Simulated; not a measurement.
# C: stress in a strained cell

Aim: deform C (equal xx and yy strain of -2 %) and compute stress, forces and field gradients with LAPW, PAW and all-electron datasets made for the crystal.

Program: an electronic-structure code. Level of theory: DFT LDA, scalar-relativistic. These are calculated values, not measurements.

## Step 1: Starting point

It takes space group Fd-3m (No. 227, cubic). The conventional cell has a = 3.567 Å, b = 3.567 Å, c = 3.567 Å, α = 90.00°, β = 90.00°, γ = 90.00°. C (site symmetry -43m) has 4 C at 1.54 Å as nearest neighbours.

Coordinates:

```
C
1.0
     0.00000    1.78340    1.78340
     1.78340    0.00000    1.78340
     1.78340    1.78340    0.00000
C
2
Direct
  0.50000 0.50000 0.50000
  0.75000 0.75000 0.75000
```

Atoms are numbered in the order of the input: C1, C2.

## Step 2: The deformed structure

Space group Fd-3m before, I4_1/amd after.

## Step 3: All-electron LAPW

The input, input.yaml:

```yaml
crystal:
  lattice:
    - [0.0, 1.747732, 1.7834]
    - [1.747732, 0.0, 1.7834]
    - [1.747732, 1.747732, 0.0]
  atoms:
    - { symbol: C, position: [0.5, 0.5, 0.5] }
    - { symbol: C, position: [0.75, 0.75, 0.75] }
kpoints:
  mp_grid: { grid: [20, 20, 20] }
  band_path:
    path:
      - [0.0, 0.0, 0.0]
      - [0.0, 0.5, 0.5]
      - [0.25, 0.75, 0.5]
      - [0.0, 0.5, 0.0]
      - [0.0, 0.0, 0.0]
      - [0.5, 0.5, 0.0]
      - [0.37005, 0.62995, 0.0]
      - [-0.37005, 0.37005, 0.0]
      - [0.0, 0.0, 0.0]
    npoints: 5
scf:
  occupations: { method: fermi_dirac, width: 0.08 }
hamiltonian:
  xc: lda
  pseudopotentials: { kind: all_electron, lapw: { basis_error: 0.0005 } }
output:
  forces: true
  stress: true
  eigenvalues: true
```

The run is started by

```sh
dft run input.yaml --threads 1 --pin off --max-ram 3072MiB --backend cpu --events-out ev --progress --plain --runs-dir out
```

The log of the run (excerpt; [...] marks lines left out):

```text
LAPW: plane waves up to 11.518 Å⁻¹, error target 5.0e-4 eV per atom; small_component_spin mean_spin; C in spheres of 0.762 Å, 6 of its electrons in bands, Dirac shells []
[...]
Pseudopotentials: kind: all_electron
Pseudopotential: C, LAPW, valence charge 6, Koelling and Harmon's equation, gaussian nucleus
Functional definition: SPW92
[...]
Crystal: 2 atoms, lattice volume = 10.895 Å³
Basis set: ecut = 505.4488043780205 eV, 283 PW (Γ), exchange–correlation at level 2
Bands: 10, of which v1, the nominal top of the filled ones, is band 6 counted from 1 (5 counted from 0)
Symmetry: 16 space group operations
Space group: I41/amd (ITA 141), of the structure as read, at distance tolerance 2.2e-5 Å
k-points: 641 of 8000
[...]
SCF iter   1: F=—  HF=-2058.752003 eV  |F-HF|=—  |Δ(HF+E_count)|=         —  Δρ=1.48e-1  dr2=1.71e0  ethr=1.42e-2  ⟨swp⟩=2.0  Hψ=47388  notcnv=0
[...]
SCF iter   5: F=-2057.902105 eV  HF=-2057.902105 eV  |F-HF|=6.16e-10  |Δ(HF+E_count)|=   1.94e-7  Δρ=1.74e-5  dr2=1.08e-8  ethr=2.74e-8  ⟨swp⟩=2.2  Hψ=14232  notcnv=0
[...]
NSCF: frozen V_eff on 41 k-points
SCF converged after 5 iterations
Free energy (F): -2057.902105 eV
[...]
E sigma→0 (E₀):  -2057.902105 eV
Fermi energy:    16.177001 eV
[...]
--- Forces (eV/Å), atoms counted from 1 ---
  atom   1  C      0.00000000    -0.00000000     0.00000000
  atom   2  C      0.00000000    -0.00000000     0.00000000
[...]
--- Stress (GPa, compression-positive) ---
       11.932190       0.000000      -0.000000
        0.000000      11.932190       0.000000
       -0.000000       0.000000      -8.024439
  P = ⅓ Tr σ = 5.2800 GPa (52.800 kbar)
--- Band table (eV; the first three rows and the last of 641) ---
  k-point 0: bands = ["-248.6770", "-248.6619", "-7.7358", "13.9116", "14.2317", "14.2317", "19.7057", "19.7057", "19.9565", "28.5907"]
[...]
```

Wall time 34 s (1 thread of Arm Neoverse V2, shared host); peak memory 0.66 GiB.

In short: pressure 5.28 GPa; gap 3.94 eV.

## Step 4: Frozen-core PAW

The input, input.yaml:

```yaml
crystal:
  lattice:
    - [0.0, 1.747732, 1.7834]
    - [1.747732, 0.0, 1.7834]
    - [1.747732, 1.747732, 0.0]
  atoms:
    - { symbol: C, position: [0.5, 0.5, 0.5] }
    - { symbol: C, position: [0.75, 0.75, 0.75] }
kpoints:
  mp_grid: { grid: [20, 20, 20] }
scf:
  occupations: { method: fermi_dirac, width: 0.08 }
hamiltonian:
  xc: lda
  pseudopotentials: { kind: paw }
output:
  forces: true
  stress: true
  eigenvalues: true
  efg: { contact_densities: true }
```

The run is started by

```sh
dft run input.yaml --threads 1 --pin off --max-ram 3072MiB --backend cpu --events-out ev --progress --plain --runs-dir out
```

The log of the run (excerpt; [...] marks lines left out):

```text
[...]
Pseudopotentials: kind: paw
Pseudopotential: C, paw, valence charge 4, recommended cutoff 420 eV (normal)
[... 1 set-up line as earlier in the session ...]
[...]
Crystal: 2 atoms, lattice volume = 10.895 Å³
Basis set: ecut = 420 eV, 197 PW (Γ)
Bands: 8, of which v1, the nominal top of the filled ones, is band 4 counted from 1 (3 counted from 0)
[... 2 set-up lines as earlier in the session ...]
k-points: 641 of 8000
[...]
SCF iter   1: F=—  HF=-485.975018 eV  |F-HF|=—  |Δ(HF+E_count)|=         —  Δρ=7.67e-3  dr2=2.47e-3  ethr=1.77e-3  ⟨swp⟩=4.6  Hψ=33082  notcnv=0
[...]
SCF iter   6: F=-485.974293 eV  HF=-485.974293 eV  |F-HF|=8.68e-10  |Δ(HF+E_count)|=   4.36e-9  Δρ=4.01e-6  dr2=1.50e-9  ethr=1.54e-10  ⟨swp⟩=1.0  Hψ=15409  notcnv=0
[...]
SCF converged after 6 iterations
Free energy (F): -485.974293 eV
[...]
E sigma→0 (E₀):  -485.974293 eV
Fermi energy:    15.851124 eV
[...]
--- Forces (eV/Å), atoms counted from 1 ---
  atom   1  C      0.00000000    -0.00000000     0.00000000
  atom   2  C     -0.00000000     0.00000000     0.00000000
[...]
--- Stress (GPa, compression-positive) ---
       11.776910       0.000000       0.000000
        0.000000      11.776910      -0.000000
        0.000000       0.000000      -8.164405
  P = ⅓ Tr σ = 5.1298 GPa (51.298 kbar)
--- PAW observables at the nuclei: V_zz in 10²¹ V/m², potentials from the cell's mean, atoms counted from 1 ---
  atom   1  C  V_zz =    +0.105570   η = 0.0000   by run symmetry: allowed
            electrostatic potential = -420.115058 V   contact ρ = 849.694200 e/Å³
  atom   2  C  V_zz =    +0.105570   η = 0.0000   by run symmetry: allowed
            electrostatic potential = -420.115058 V   contact ρ = 849.694200 e/Å³
--- Band table (eV; the first three rows and the last of 641) ---
  k-point 0: bands = ["-8.0739", "13.5848", "13.9074", "13.9074", "19.3751", "19.3751", "19.6239", "28.2184"]
[...]
```

It took 3.6 s on 1 thread of Arm Neoverse V2, shared host; peak memory 0.33 GiB.

This run gives: pressure 5.13 GPa; gap on the k mesh 3.94 eV; Vzz C1 0.11 (η = 0.00) (10²¹ V/m²).

## Step 5: All-electron PAW on datasets made for the crystal

input.yaml, as its differences from that of step 4:

```diff
@@ -14,3 +14,3 @@
   xc: lda
-  pseudopotentials: { kind: paw }
+  pseudopotentials: { kind: all_electron, datasets: crystal }
 output:
```

The run is started by

```sh
dft run input.yaml --threads 1 --pin off --max-ram 3072MiB --backend cpu --events-out ev --progress --plain --runs-dir out
```

The log of the run (excerpt; [...] marks lines left out):

```text
[...]
[... 1 set-up line as earlier in the session ...]
Pseudopotential: C, paw, valence charge 4, recommended cutoff 560 eV (normal), Koelling and Harmon's equation, gaussian nucleus
[... 1 set-up line as earlier in the session ...]
[...]
Crystal: 2 atoms, lattice volume = 10.895 Å³
Basis set: ecut = 560 eV, 331 PW (Γ)
Bands: 8, of which v1, the nominal top of the filled ones, is band 4 counted from 1 (3 counted from 0)
[... 2 set-up lines as earlier in the session ...]
k-points: 641 of 8000
[...]
SCF iter   1: F=—  HF=-2058.505217 eV  |F-HF|=—  |Δ(HF+E_count)|=         —  Δρ=1.60e-1  dr2=1.90e0  ethr=2.33e-2  ⟨swp⟩=2.0  Hψ=31114  notcnv=0
[...]
SCF iter   6: F=-2057.902553 eV  HF=-2057.902553 eV  |F-HF|=9.09e-9  |Δ(HF+E_count)|=   3.85e-6  Δρ=2.41e-5  dr2=4.49e-9  ethr=2.66e-9  ⟨swp⟩=3.0  Hψ=10073  notcnv=0
[...]
SCF converged after 6 iterations
[...]
  The terms above E_closure are by the made datasets' own strengths, without shells solved beside the bands.
--- Forces (eV/Å), atoms counted from 1 ---
  atom   1  C     -0.00000000     0.00000000     0.00000000
  atom   2  C      0.00000000     0.00000000     0.00000000
[...]
--- Stress (GPa, compression-positive) ---
       11.933180       0.000000       0.000000
        0.000000      11.933180      -0.000000
        0.000000      -0.000000      -8.024329
  P = ⅓ Tr σ = 5.2807 GPa (52.807 kbar)
--- PAW observables at the nuclei: V_zz in 10²¹ V/m², potentials from the cell's mean, atoms counted from 1 ---
  atom   1  C  V_zz =    +0.094291   η = 0.0000   by run symmetry: allowed
            electrostatic potential = -418.035342 V   contact ρ = 849.848469 e/Å³
  atom   2  C  V_zz =    +0.094291   η = 0.0000   by run symmetry: allowed
            electrostatic potential = -418.035342 V   contact ρ = 849.848469 e/Å³
--- Band table (eV; the first three rows and the last of 641) ---
  k-point 0: bands = ["-7.7358", "13.9114", "14.2315", "14.2315", "19.7055", "19.7055"]
[...]
```

It took 19 s on 1 thread of Arm Neoverse V2, shared host; peak memory 0.59 GiB.

Read from it: pressure 5.28 GPa; gap on the k mesh 3.94 eV; Vzz C1 0.09 (η = 0.00) (10²¹ V/m²).

## Step 6: Stress and forces compared

Stress (GPa, compression positive):

```csv
method,xx,yy,zz,yz,xz,xy
LAPW,11.93,11.93,-8.02,0.00,0.00,0.00
PAW,11.78,11.78,-8.16,0.00,0.00,0.00
crystal datasets,11.93,11.93,-8.02,0.00,0.00,0.00
```

| method | pressure (GPa) | gap on the k mesh (eV) | Vzz C1 (10²¹ V/m²) | SCF cycles, all passes |
| --- | --- | --- | --- | --- |
| LAPW | 5.28 | 3.94 | – | 5 |
| PAW | 5.13 | 3.94 | 0.11 | 6 |
| crystal datasets | 5.28 | 3.94 | 0.09 | 6 |

## Step 7: Results

| quantity | value |
| --- | --- |
| pressure | LAPW 5.28, PAW 5.13, crystal datasets 5.28 GPa |
| largest shear or deviatoric stress (LAPW) | 13.30 GPa |

**Reading.** The largest part of the stress beyond the pressure is 13.30 GPa in size, in the zz component; the atoms are carried along and not relaxed. No run of the undeformed cell stands beside it, so the pressure holds what the given cell had before the change. PAW: stress within 0.16 GPa of LAPW. Crystal datasets: stress within 0.01 GPa of LAPW.
